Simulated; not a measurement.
# ZnNi (Pm-3m): supercell folding check from a Python script

A script is to give a supercell folding check; the system is ZnNi (Pm-3m).

All numbers are computed with an electronic-structure code through its Python package. Level of theory: DFT PBEsol, plane waves, PAW.

**1. The system**

The structure is cubic, space group Pm-3m (No. 221). Conventional cell: a = 2.908 Å, b = 2.908 Å, c = 2.908 Å, α = 90.00°, β = 90.00°, γ = 90.00°. Zn (site symmetry m-3m) is surrounded by 8 Ni at 2.52 Å. Ni (site symmetry m-3m) has 8 Zn at 2.52 Å as nearest neighbours.

The script holds or builds the structure itself.

**2. Script**

Input file znni_fold.py:

```python
"""A supercell of ZnNi must give the energy of the small cell."""

import warnings

import dft
from ase import Atoms


def main() -> None:
    warnings.simplefilter("ignore", dft.DeckWarning)

    atoms = Atoms(
        ["Zn", "Ni"],
        scaled_positions=[
            (0.5, 0.5, 0.5),
            (0.0, 0.0, 0.0),
        ],
        cell=[
            (2.9083, 0.0, 0.0),
            (0.0, 2.9083, 0.0),
            (0.0, 0.0, 2.9083),
        ],
        pbc=True,
    )
    atoms.set_initial_magnetic_moments([0.0, 2.0])
    crystal = dft.Crystal.from_ase(atoms)

    # the mesh shrinks as the cell grows, so that all cells sample the same points
    mesh = (8, 8, 8)
    rows = []
    for repeats in [(1, 1, 1), (1, 1, 2)]:
        calculation = (
            crystal.supercell(*repeats).calculation()
            .occupations("fermi_dirac")
            .functional("pbesol")
            .spin(dft.SpinTreatment.COLLINEAR)
            .basis(420)
            .kpoints(*(k // n for k, n in zip(mesh, repeats)))
        )
        report = calculation.run(threads=1).report
        n = len(report["lattice"]["sites"])
        rows.append((repeats, n, report["free_energy_ev"] / n, report["fermi_energy_ev"], report["n_kpoints"], report["n_symmetry_ops"]))
    print("       repeats           atoms       F/atom eV  Fermi level eV        k-points  symmetry operations")
    for row in rows:
        print(f"{str(row[0]):>14s}  {row[1]:14d}  {row[2]:14.5f}  {row[3]:14.4f}  {row[4]:14d}  {row[5]:19d}")


if __name__ == "__main__":
    main()
```

**3. The run**

The run is started by

```
$ python znni_fold.py
```

The log of the run:

```text
RunWarning: the starting moments were not kept: the SCF closed with an absolute magnetisation of 1.0e-6 μB, where they sum to 2 μB in size (1 site). That is at most 0.1 of that sum. Measured as dr2_m measures the in/out step, that magnetisation stands 1.9e-12 [...]
       repeats           atoms       F/atom eV  Fermi level eV        k-points  symmetry operations
     (1, 1, 1)               2     -4543.18149         14.4566              35                   48
     (1, 1, 2)               4     -4543.18149         14.4566              45                   32
```

(Warnings from the package without file and line, shortened, repeats left out.)

Wall time 15 s (1 thread of Arm Neoverse V2, shared host); peak memory 0.51 GiB.

**4. What the script built**

Run 2 starts from these 4 atoms:

```xyz
4
Lattice="2.908 0.000 0.000 0.000 2.908 0.000 0.000 0.000 5.817" Properties=species:S:1:pos:R:3 pbc="T T T"
Zn    1.454    1.454    1.454
Ni    0.000    0.000    0.000
Zn    1.454    1.454    4.362
Ni    0.000    0.000    2.908
```

**5. Run by run**

One row for each of the 2 runs:

```csv
run,system,k mesh,energy from run 1 (meV/atom),SCF cycles,CPU time (s)
1,ZnNi (2 atoms),"[8, 8, 8]",0.00,12,2.6
2,ZnNi (4 atoms),"[8, 8, 4]",0.00,13,11
```

Energies are free energies F = E - TS of the smeared occupations. 

**6. What came out**

| quantity | value |
| --- | --- |
| runs compared | 2 |
| largest difference per atom | 0.000 meV |

What this shows: Cells and meshes that sample the same points give the same energy per atom. The dearest, run 2 (ZnNi (4 atoms)), took some 4.4 times as long as run 1 (ZnNi (2 atoms)). What to keep in mind:
- Total energies depend on the potentials; only differences at equal settings carry meaning.
- The SCF left the order of moments it started from; the moments printed are the state reached.
- For a metal this k-point mesh is coarse: forces and stresses can move by several per cent on a finer one, and energies by some meV an atom.
- The smearing is wide enough that free energy and stress hold a thermal part of the electrons.
- The starting cell is as deposited in a crystallographic database.
- The count of operations in a supercell holds its pure translations too, and an uneven repeat lowers the point group. The starting moments were not kept in at least one run, so it stands on a weaker or other magnetic state than the one typed.
